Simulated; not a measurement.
# Cl₃H₂NSi: one molecule under many settings

Aim: run Cl₃H₂NSi under a spread of inputs, and see what each costs and gives.

Computed with an electronic-structure code, Gaussian basis. Level: the settings change from run to run.

## Step 1: The geometry

An earlier PBE0-D4 in a triple-zeta def2 set relaxation fixed the geometry.

SMILES `N[Si](Cl)(Cl)Cl`, 7 atoms, charge 0, spin multiplicity 1.

Atoms are counted from 1 here; the program's logs count them from 0.

Bond lengths: N1–Si2 1.683 Å, N1–H6 1.007 Å, N1–H7 1.007 Å, Si2–Cl3 2.043 Å, Si2–Cl4 2.031 Å, Si2–Cl5 2.031 Å. Angles: Si2–N1–H6 120.8°, Si2–N1–H7 120.8°, H6–N1–H7 112.9°, N1–Si2–Cl3 115.4°, N1–Si2–Cl4 108.3°, N1–Si2–Cl5 108.3°, Cl3–Si2–Cl4 106.9°, Cl3–Si2–Cl5 106.9°, Cl4–Si2–Cl5 111.2°.

## Step 2: wPBEh/aug-cc-pVTZ

Options: charge -1, multiplicity 2.

in.yaml

```yaml
crystal:
  periodic: [false, false, false]
  atoms:
    - {symbol: N, position_ang: [0.063975, 0.907950, 0.637815]}
    - {symbol: Si, position_ang: [-0.036920, -0.422904, -0.387652]}
    - {symbol: Cl, position_ang: [0.347498, -2.230365, 0.482922]}
    - {symbol: Cl, position_ang: [-1.926714, -0.514458, -1.127058]}
    - {symbol: Cl, position_ang: [1.324484, -0.184171, -1.876285]}
    - {symbol: H, position_ang: [0.958160, 1.270223, 0.925615]}
    - {symbol: H, position_ang: [-0.669183, 1.105827, 1.298844]}
basis:
  gaussian: {orbitals: aug-cc-pVTZ}
total_charge: -1
magnetization: {spin_polarized: true, initial_magnetization: 1}
hamiltonian: {xc: {name: wPBEh}}
output: {forces: true}
```

On the command line:

```console
$ dft run in.yaml --threads 4 --pin off --events-out ev --progress --plain --max-ram 10444MiB
```

What it wrote (excerpt; [...] marks lines left out):

```text
Functional definition: wPBEh
  name "wPBEh"
  cite "Heyd, Scuseria & Ernzerhof, J. Chem. Phys. 118, 8207 (2003) doi:10.1063/1.1564060"
  cite "Krukau, Vydrov, Izmaylov & Scuseria, J. Chem. Phys. 125, 224106 (2006) doi:10.1063/1.2404663"
  cite "Heyd & Scuseria, J. Chem. Phys. 120, 7274 (2004) doi:10.1063/1.1668634"
  cite "Ernzerhof & Perdew, J. Chem. Phys. 109, 3313 (1998) doi:10.1063/1.476928"
  cite "Perdew, Burke & Ernzerhof, Phys. Rev. Lett. 77, 3865 (1996) doi:10.1103/PhysRevLett.77.3865"
  parent pbe
[...]
1815 factors; their error is unknown
97 factors; integrals over basis functions are off by at most 4.9e-6 eV
[...]
mean field -46960.78786115 eV, -1725.7771227318 hartree, gradient 3.5e-5 eV, S^2 0.750107; 8 other end points of the search recorded, 0 dependent functions left out
[...]
reference -46960.78790514 eV, -1725.7771243487 hartree; 38, 37 occupied and 254, 255 virtual orbitals, 1815 factors
Total energy: -46960.78790514 eV, -1725.7771243487 hartree
Atom 0 at     0.063975     0.907950     0.637815 Å, force    -0.056921    -0.105552    -0.294149 eV/Å
Atom 1 at    -0.036920    -0.422904    -0.387652 Å, force     0.068679     0.591365     0.559309 eV/Å
Atom 2 at     0.347498    -2.230365     0.482922 Å, force     0.100684    -0.611927     0.167074 eV/Å
Atom 3 at    -1.926714    -0.514458    -1.127058 Å, force    -0.555942    -0.099229    -0.283886 eV/Å
Atom 4 at     1.324484    -0.184171    -1.876285 Å, force     0.385775    -0.003575    -0.501047 eV/Å
Atom 5 at     0.958160     1.270223     0.925615 Å, force     0.192018     0.130914     0.138786 eV/Å
Atom 6 at    -0.669183     1.105827     1.298844 Å, force    -0.134293     0.098003     0.213913 eV/Å
Dipole moment:    -0.184699    -1.367665    -1.405953 e Å
```

Wall time 24 s (4 threads of Intel Xeon Platinum 8488C, shared host); peak memory 2 GiB.

Largest force 0.817 eV/Å, ⟨S²⟩ 0.750.

## Step 3: wB97X-V/def2-TZVPD

in.yaml, as its differences from that of step 2:

```diff
@@ -11,6 +11,3 @@
 basis:
-  gaussian: {orbitals: aug-cc-pVTZ}
-total_charge: -1
-magnetization: {spin_polarized: true, initial_magnetization: 1}
-hamiltonian: {xc: {name: wPBEh}}
-output: {forces: true}
+  gaussian: {orbitals: def2-TZVPD}
+hamiltonian: {xc: {name: wB97X-V}}
```

The command is unchanged.

What it wrote (excerpt; [...] marks lines left out):

```text
Functional definition: wB97X-V
  name "wB97X-V"
  cite "Mardirossian & Head-Gordon, Phys. Chem. Chem. Phys. 16, 9904 (2014) doi:10.1039/C3CP54374A"
  cite "Becke, J. Chem. Phys. 107, 8554 (1997) doi:10.1063/1.475007"
  cite "Vydrov & Van Voorhis, J. Chem. Phys. 133, 244103 (2010) doi:10.1063/1.3521275"
[...]
      + integral(e_c_pw_opposite_spin*poly(b97_u_opposite, cos0, cos1)) + vv10(b, c)
1432 factors; their error is unknown
345 factors; integrals over basis functions are off by at most 3.6e-5 eV
[...]
mean field -46968.51713837 eV, -1726.0611684309 hartree, gradient 6.9e-5 eV, S^2 0.000000; 0 other end points of the search recorded, 0 dependent functions left out
reference -46968.51713502 eV, -1726.0611683077 hartree; 37, 37 occupied and 199, 199 virtual orbitals, 1432 factors
Total energy: -46968.51713502 eV, -1726.0611683077 hartree
```

Run time: 4.2 s. Hardware: 4 threads of Intel Xeon Platinum 8488C, shared host; peak memory 0.78 GiB.

## Step 4: MP2/6-31++G**

Options: atoms shaken by 0.15 Å, relativity set to scalar, correlated electrons set to outside_noble_gas, high accuracy.

in.yaml

```yaml
crystal:
  periodic: [false, false, false]
  atoms:
    - {symbol: N, position_ang: [0.032510, 1.018598, 0.645485]}
    - {symbol: Si, position_ang: [-0.122551, -0.139203, -0.236996]}
    - {symbol: Cl, position_ang: [0.272699, -2.138691, 0.580396]}
    - {symbol: Cl, position_ang: [-1.983352, -0.643103, -1.114088]}
    - {symbol: Cl, position_ang: [1.091125, 0.000608, -1.968752]}
    - {symbol: H, position_ang: [1.012917, 1.080946, 0.707114]}
    - {symbol: H, position_ang: [-0.570297, 1.025914, 1.043591]}
basis:
  gaussian: {orbitals: "6-31++G**"}
hamiltonian: {xc: {name: HF}, pseudopotentials: {relativity: scalar}}
correlation: {method: mp2, electrons: outside_noble_gas}
accuracy: high
```

The command is unchanged.

What it wrote:

```text
Functional definition: HF
  name "HF"
  cite "Fock, Z. Phys. 61, 126 (1930) doi:10.1007/BF01340294"
  parent pbe
  exchange = exact_x
  correlation = 0
2467 factors; integrals over basis functions are off by at most 3.9e-9 eV
mean field evaluation 1: about -46997.2567 eV, gradient 4.3e1 eV
mean field evaluation 2: about -46997.3423 eV, gradient 4.3e1 eV
mean field evaluation 4: about -47001.0120 eV, gradient 2.5e0 eV
mean field evaluation 8: about -47001.0407 eV, gradient 1.4e-1 eV
mean field -47001.04080084 eV, -1727.2563909811 hartree, gradient 8.7e-8 eV, S^2 0.000000; 0 other end points of the search recorded, 0 dependent functions left out
21 core orbitals not correlated: weight in the atoms' cores, before any rotation towards them, 1.000 or more for the frozen orbitals, at most 0.000 for the correlated occupied ones
reference -47001.04080084 eV, -1727.2563909811 hartree; 16, 16 occupied and 86, 86 virtual orbitals, 2467 factors
second order -17.49828775 eV of doubles, -0.00000000 eV of singles
Total energy: -47018.53908859 eV, -1727.8994411951 hartree
Relativity: scalar
```

It took 1.8 s on 4 threads of Intel Xeon Platinum 8488C, shared host; peak memory 0.52 GiB.

## Step 5: LC-wPBE/def2-TZVPD

in.yaml

```yaml
crystal:
  periodic: [false, false, false]
  atoms:
    - {symbol: N, position_ang: [0.063975, 0.907950, 0.637815]}
    - {symbol: Si, position_ang: [-0.036920, -0.422904, -0.387652]}
    - {symbol: Cl, position_ang: [0.347498, -2.230365, 0.482922]}
    - {symbol: Cl, position_ang: [-1.926714, -0.514458, -1.127058]}
    - {symbol: Cl, position_ang: [1.324484, -0.184171, -1.876285]}
    - {symbol: H, position_ang: [0.958160, 1.270223, 0.925615]}
    - {symbol: H, position_ang: [-0.669183, 1.105827, 1.298844]}
basis:
  gaussian: {orbitals: def2-TZVPD}
hamiltonian: {xc: {name: LC-wPBE}}
output: {forces: true}
```

Launched as before.

What it wrote (excerpt; [...] marks lines left out):

```text
Functional definition: LC-wPBE
  name "LC-wPBE"
  cite "Vydrov & Scuseria, J. Chem. Phys. 125, 234109 (2006) doi:10.1063/1.2409292"
  cite "Heyd & Scuseria, J. Chem. Phys. 120, 7274 (2004) doi:10.1063/1.1668634"
  cite "Ernzerhof & Perdew, J. Chem. Phys. 109, 3313 (1998) doi:10.1063/1.476928"
  cite "Perdew, Burke & Ernzerhof, Phys. Rev. Lett. 77, 3865 (1996) doi:10.1103/PhysRevLett.77.3865"
  parent pbe
[...]
1396 factors; their error is unknown
510 factors; integrals over basis functions are off by at most 4.0e-5 eV
[...]
mean field -46962.16900508 eV, -1725.8278788352 hartree, gradient 8.3e-5 eV, S^2 0.000000; 0 other end points of the search recorded, 0 dependent functions left out
[...]
reference -46962.16900509 eV, -1725.8278788356 hartree; 37, 37 occupied and 199, 199 virtual orbitals, 1396 factors
Total energy: -46962.16900509 eV, -1725.8278788356 hartree
Atom 0 at     0.063975     0.907950     0.637815 Å, force     0.014475    -0.131604     0.005336 eV/Å
Atom 1 at    -0.036920    -0.422904    -0.387652 Å, force    -0.016502    -0.060442    -0.098538 eV/Å
Atom 2 at     0.347498    -2.230365     0.482922 Å, force    -0.040033     0.196993    -0.086626 eV/Å
Atom 3 at    -1.926714    -0.514458    -1.127058 Å, force     0.186405    -0.004657     0.065258 eV/Å
Atom 4 at     1.324484    -0.184171    -1.876285 Å, force    -0.134960    -0.037307     0.139349 eV/Å
Atom 5 at     0.958160     1.270223     0.925615 Å, force     0.001933     0.019204    -0.013994 eV/Å
Atom 6 at    -0.669183     1.105827     1.298844 Å, force    -0.011318     0.017813    -0.010785 eV/Å
Dipole moment:     0.054452     0.325835     0.380797 e Å
```

Wall time 2.2 s (4 threads of Intel Xeon Platinum 8488C, shared host); peak memory 0.6 GiB.

Largest force 0.219 eV/Å, dipole 2.42 D.

## Step 6: B97/def2-mTZVPP

Options: charge +1, multiplicity 2.

in.yaml, as its differences from that of step 5:

```diff
@@ -11,4 +11,6 @@
 basis:
-  gaussian: {orbitals: def2-TZVPD}
-hamiltonian: {xc: {name: LC-wPBE}}
+  gaussian: {orbitals: def2-mTZVPP}
+total_charge: 1
+magnetization: {spin_polarized: true, initial_magnetization: 1}
+hamiltonian: {xc: {name: B97}}
 output: {forces: true}
```

Same command.

What it wrote (excerpt; [...] marks lines left out):

```text
Functional definition: B97
  name "B97"
  cite "Becke, J. Chem. Phys. 107, 8554 (1997) doi:10.1063/1.475007"
[...]
      + integral(e_c_pw_opposite_spin*poly(b97_u_opposite, cos0, cos1, cos2))
1283 factors; integrals over basis functions are off by at most 9.6e-4 eV
[...]
mean field -46958.16754761 eV, -1725.6808279855 hartree, gradient 1.3e-5 eV, S^2 0.756696; 6 other end points of the search recorded, 0 dependent functions left out
[...]
reference -46958.16756864 eV, -1725.6808287585 hartree; 37, 36 occupied and 105, 106 virtual orbitals, 1283 factors
Total energy: -46958.16756864 eV, -1725.6808287585 hartree
Atom 0 at     0.063975     0.907950     0.637815 Å, force     0.256939     0.248578     1.224161 eV/Å
Atom 1 at    -0.036920    -0.422904    -0.387652 Å, force    -0.365942    -2.064330    -2.494535 eV/Å
Atom 2 at     0.347498    -2.230365     0.482922 Å, force     0.070717     0.285375     0.432708 eV/Å
Atom 3 at    -1.926714    -0.514458    -1.127058 Å, force     0.022141     0.231899     0.199126 eV/Å
Atom 4 at     1.324484    -0.184171    -1.876285 Å, force     0.023010     0.232564     0.198995 eV/Å
Atom 5 at     0.958160     1.270223     0.925615 Å, force     0.581480     0.592055     0.085581 eV/Å
Atom 6 at    -0.669183     1.105827     1.298844 Å, force    -0.588344     0.473859     0.353964 eV/Å
Dipole moment:     0.122208     0.688542     0.833537 e Å
```

It took 9 s on 4 threads of Intel Xeon Platinum 8488C, shared host; peak memory 0.64 GiB.

Largest force 3.259 eV/Å, ⟨S²⟩ 0.757.

## Step 7: B2PLYP/6-31G

in.yaml, as its differences from that of step 6:

```diff
@@ -11,6 +11,4 @@
 basis:
-  gaussian: {orbitals: def2-mTZVPP}
-total_charge: 1
-magnetization: {spin_polarized: true, initial_magnetization: 1}
-hamiltonian: {xc: {name: B97}}
+  gaussian: {orbitals: 6-31G}
+hamiltonian: {xc: {name: B2PLYP}}
 output: {forces: true}
```

Same command.

What it wrote (excerpt; [...] marks lines left out):

```text
Functional definition: B2PLYP
  name "B2PLYP"
  cite "Grimme, J. Chem. Phys. 124, 034108 (2006) doi:10.1063/1.2148954"
  cite "Becke, Phys. Rev. A 38, 3098 (1988) doi:10.1103/PhysRevA.38.3098"
  cite "Lee, Yang & Parr, Phys. Rev. B 37, 785 (1988) doi:10.1103/PhysRevB.37.785"
[...]
756 factors; integrals over basis functions are off by at most 2.2e-4 eV
[...]
mean field -46944.08123900 eV, -1725.1631656922 hartree, gradient 3.6e-6 eV, S^2 0.000000; 0 other end points of the search recorded, 0 dependent functions left out
21 core orbitals not correlated: weight in the atoms' cores, before any rotation towards them, 1.000 or more for the frozen orbitals, at most 0.000 for the correlated occupied ones
reference -46944.08139613 eV, -1725.1631714666 hartree; 16, 16 occupied and 28, 28 virtual orbitals, 756 factors
second order -9.48146370 eV of doubles, -0.00000000 eV of singles
[...]
Total energy: -46946.64139133 eV, -1725.2572495549 hartree
Atom 0 at     0.063975     0.907950     0.637815 Å, force     0.233709     0.847187     1.392499 eV/Å
Atom 1 at    -0.036920    -0.422904    -0.387652 Å, force     0.023786     0.780625     0.445363 eV/Å
Atom 2 at     0.347498    -2.230365     0.482922 Å, force     0.551166    -2.498196     1.289874 eV/Å
Atom 3 at    -1.926714    -0.514458    -1.127058 Å, force    -2.652743    -0.073615    -0.997762 eV/Å
Atom 4 at     1.324484    -0.184171    -1.876285 Å, force     1.917992     0.390759    -2.051122 eV/Å
Atom 5 at     0.958160     1.270223     0.925615 Å, force     0.163996     0.296878    -0.085697 eV/Å
Atom 6 at    -0.669183     1.105827     1.298844 Å, force    -0.237905     0.256362     0.006846 eV/Å
Dipole moment:     0.081688     0.427765     0.544216 e Å
```

It took 1.2 s on 4 threads of Intel Xeon Platinum 8488C, shared host.

Largest force 2.865 eV/Å, dipole 3.35 D.

## Step 8: B97/cc-pVDZ

This run has finite nuclei.

in.yaml, as its differences from that of step 7:

```diff
@@ -11,4 +11,4 @@
 basis:
-  gaussian: {orbitals: 6-31G}
-hamiltonian: {xc: {name: B2PLYP}}
+  gaussian: {orbitals: cc-pVDZ, nuclear_model: gaussian}
+hamiltonian: {xc: {name: B97}}
 output: {forces: true}
```

Same command.

What it wrote (excerpt; [...] marks lines left out):

```text
Functional definition: B97
  name "B97"
  cite "Becke, J. Chem. Phys. 107, 8554 (1997) doi:10.1063/1.475007"
[...]
      + integral(e_c_pw_opposite_spin*poly(b97_u_opposite, cos0, cos1, cos2))
989 factors; integrals over basis functions are off by at most 1.3e-3 eV
[...]
mean field -46966.88153725 eV, -1726.0010611984 hartree, gradient 3.2e-5 eV, S^2 0.000000; 0 other end points of the search recorded, 0 dependent functions left out
[...]
reference -46966.88155592 eV, -1726.0010618844 hartree; 37, 37 occupied and 59, 59 virtual orbitals, 989 factors
Total energy: -46966.88155592 eV, -1726.0010618844 hartree
Atom 0 at     0.063975     0.907950     0.637815 Å, force    -0.036058     0.551103     0.085469 eV/Å
Atom 1 at    -0.036920    -0.422904    -0.387652 Å, force     0.014420    -0.042202     0.043926 eV/Å
Atom 2 at     0.347498    -2.230365     0.482922 Å, force     0.169859    -0.797146     0.385523 eV/Å
Atom 3 at    -1.926714    -0.514458    -1.127058 Å, force    -0.824978    -0.033801    -0.330357 eV/Å
Atom 4 at     1.324484    -0.184171    -1.876285 Å, force     0.589916     0.109975    -0.656375 eV/Å
Atom 5 at     0.958160     1.270223     0.925615 Å, force     0.380373     0.140089     0.158532 eV/Å
Atom 6 at    -0.669183     1.105827     1.298844 Å, force    -0.293532     0.071982     0.313282 eV/Å
Dipole moment:     0.058213     0.372803     0.417840 e Å
```

It took 1.6 s on 4 threads of Intel Xeon Platinum 8488C, shared host.

Largest force 0.902 eV/Å, dipole 2.70 D.

## Step 9: BHLYP/cc-pVTZ

Options: a point charge of -1.00 e beside it, D4 dispersion, the search for lower states set to off.

in.yaml, as its differences from that of step 8:

```diff
@@ -11,4 +11,4 @@
 basis:
-  gaussian: {orbitals: cc-pVDZ, nuclear_model: gaussian}
-hamiltonian: {xc: {name: B97}}
-output: {forces: true}
+  gaussian: {orbitals: cc-pVTZ, point_charges: [{charge: -1.00, position_ang: [5.849, 0.801, 0.570]}]}
+hamiltonian: {xc: {name: BHLYP}, dispersion: d4}
+scf: {lower_state_search: off}
```

Same command.

What it wrote (excerpt; [...] marks lines left out):

```text
Functional definition: BHLYP
  name "BHLYP"
  cite "Becke, J. Chem. Phys. 98, 1372 (1993) doi:10.1063/1.464304"
  cite "Becke, Phys. Rev. A 38, 3098 (1988) doi:10.1103/PhysRevA.38.3098"
  cite "Lee, Yang & Parr, Phys. Rev. B 37, 785 (1988) doi:10.1103/PhysRevB.37.785"
[...]
1657 factors; their error is unknown
[...]
mean field -46975.53596644 eV, -1726.3191056047 hartree, gradient 7.1e-6 eV, S^2 0.000000; 0 other end points of the search recorded, 0 dependent functions left out
reference -46975.53615938 eV, -1726.3191126950 hartree; 37, 37 occupied and 157, 157 virtual orbitals, 1657 factors
Total energy: -46975.91356764 eV, -1726.3329821931 hartree
Checks for a lower state left out: stability, starts, cluster_reference, orbital_swaps, neighbouring_geometries, increment
```

Run time: 1.1 s. Hardware: 4 threads of Intel Xeon Platinum 8488C, shared host; peak memory 0.53 GiB.

## Step 10: HF/x2c-TZVPPall

This run has charge +1, multiplicity 2, restricted open-shell orbitals, finite nuclei.

in.yaml, as its differences from that of step 9:

```diff
@@ -11,4 +11,6 @@
 basis:
-  gaussian: {orbitals: cc-pVTZ, point_charges: [{charge: -1.00, position_ang: [5.849, 0.801, 0.570]}]}
-hamiltonian: {xc: {name: BHLYP}, dispersion: d4}
-scf: {lower_state_search: off}
+  gaussian: {orbitals: x2c-TZVPPall, nuclear_model: gaussian}
+total_charge: 1
+magnetization: {spin_polarized: false, initial_magnetization: 1}
+hamiltonian: {xc: {name: HF}}
+output: {forces: true}
```

Same command.

What it wrote (excerpt; [...] marks lines left out):

```text
Functional definition: HF
  name "HF"
  cite "Fock, Z. Phys. 61, 126 (1930) doi:10.1007/BF01340294"
  parent pbe
[...]
1702 factors; their error is unknown
[...]
mean field -47016.74022318 eV, -1727.8333341105 hartree, gradient 1.1e-6 eV, S^2 0.750000; 3 other end points of the search recorded, 0 dependent functions left out
[...]
reference -47016.74022318 eV, -1727.8333341105 hartree; 37, 36 occupied and 190, 191 virtual orbitals, 1702 factors
Total energy: -47016.74022318 eV, -1727.8333341105 hartree
Relativity: scalar
Atom 0 at     0.063975     0.907950     0.637815 Å, force     0.530161     1.920834     3.153035 eV/Å
Atom 1 at    -0.036920    -0.422904    -0.387652 Å, force    -0.558628    -5.304762    -4.768401 eV/Å
Atom 2 at     0.347498    -2.230365     0.482922 Å, force    -0.075044     1.429211     0.306452 eV/Å
Atom 3 at    -1.926714    -0.514458    -1.127058 Å, force     0.703286     0.548286     0.565925 eV/Å
Atom 4 at     1.324484    -0.184171    -1.876285 Å, force    -0.479144     0.428791     0.838635 eV/Å
Atom 5 at     0.958160     1.270223     0.925615 Å, force     0.175026     0.512545    -0.101901 eV/Å
Atom 6 at    -0.669183     1.105827     1.298844 Å, force    -0.295659     0.465095     0.006255 eV/Å
Dipole moment:     0.138559     1.253309     1.155072 e Å
```

Wall time 26 s (4 threads of Intel Xeon Platinum 8488C, shared host); peak memory 1.3 GiB.

Largest force 7.155 eV/Å.

## Step 11: All runs side by side

| level | charge | multiplicity | geometry | functions | energy (eV) | time |
| --- | --- | --- | --- | --- | --- | --- |
| wPBEh/aug-cc-pVTZ | -1 | 2 | relaxed | 292 | -46960.788 | 24 s |
| wB97X-V/def2-TZVPD | 0 | 1 | relaxed | 236 | -46968.517 | 4.2 s |
| MP2/6-31++G** | 0 | 1 | shaken | 123 | -47018.539 | 1.8 s |
| LC-wPBE/def2-TZVPD | 0 | 1 | relaxed | 236 | -46962.169 | 2.2 s |
| B97/def2-mTZVPP | 1 | 2 | relaxed | 142 | -46958.168 | 9 s |
| B2PLYP/6-31G | 0 | 1 | relaxed | 65 | -46946.641 | 1.2 s |
| B97/cc-pVDZ | 0 | 1 | relaxed | 96 | -46966.882 | 1.6 s |
| BHLYP/cc-pVTZ | 0 | 1 | relaxed, point charge | 194 | -46975.914 | 1.1 s |
| HF/x2c-TZVPPall | 1 | 2 | relaxed | 227 | -47016.740 | 26 s |

## Step 12: Outcome

```
                                         quantity                  value
                                             runs                      9
                                         quickest   BHLYP/cc-pVTZ, 1.1 s
                                          slowest  HF/x2c-TZVPPall, 26 s
spread of total energies, same state and geometry                21.9 eV
                  dipole, same state and geometry         2.42 to 3.35 D
```

In words: Run time spans a factor of 25, from BHLYP/cc-pVTZ to HF/x2c-TZVPPall. The jobs differ in tasks and options as well as level. At the PBE0-D4/def2-TZVP geometry and in the same state, the sound runs without point charges leave forces up to 2.87 eV/Å (B2PLYP/6-31G). At that geometry and state the dipole changes by 38 % between the lowest and highest value.
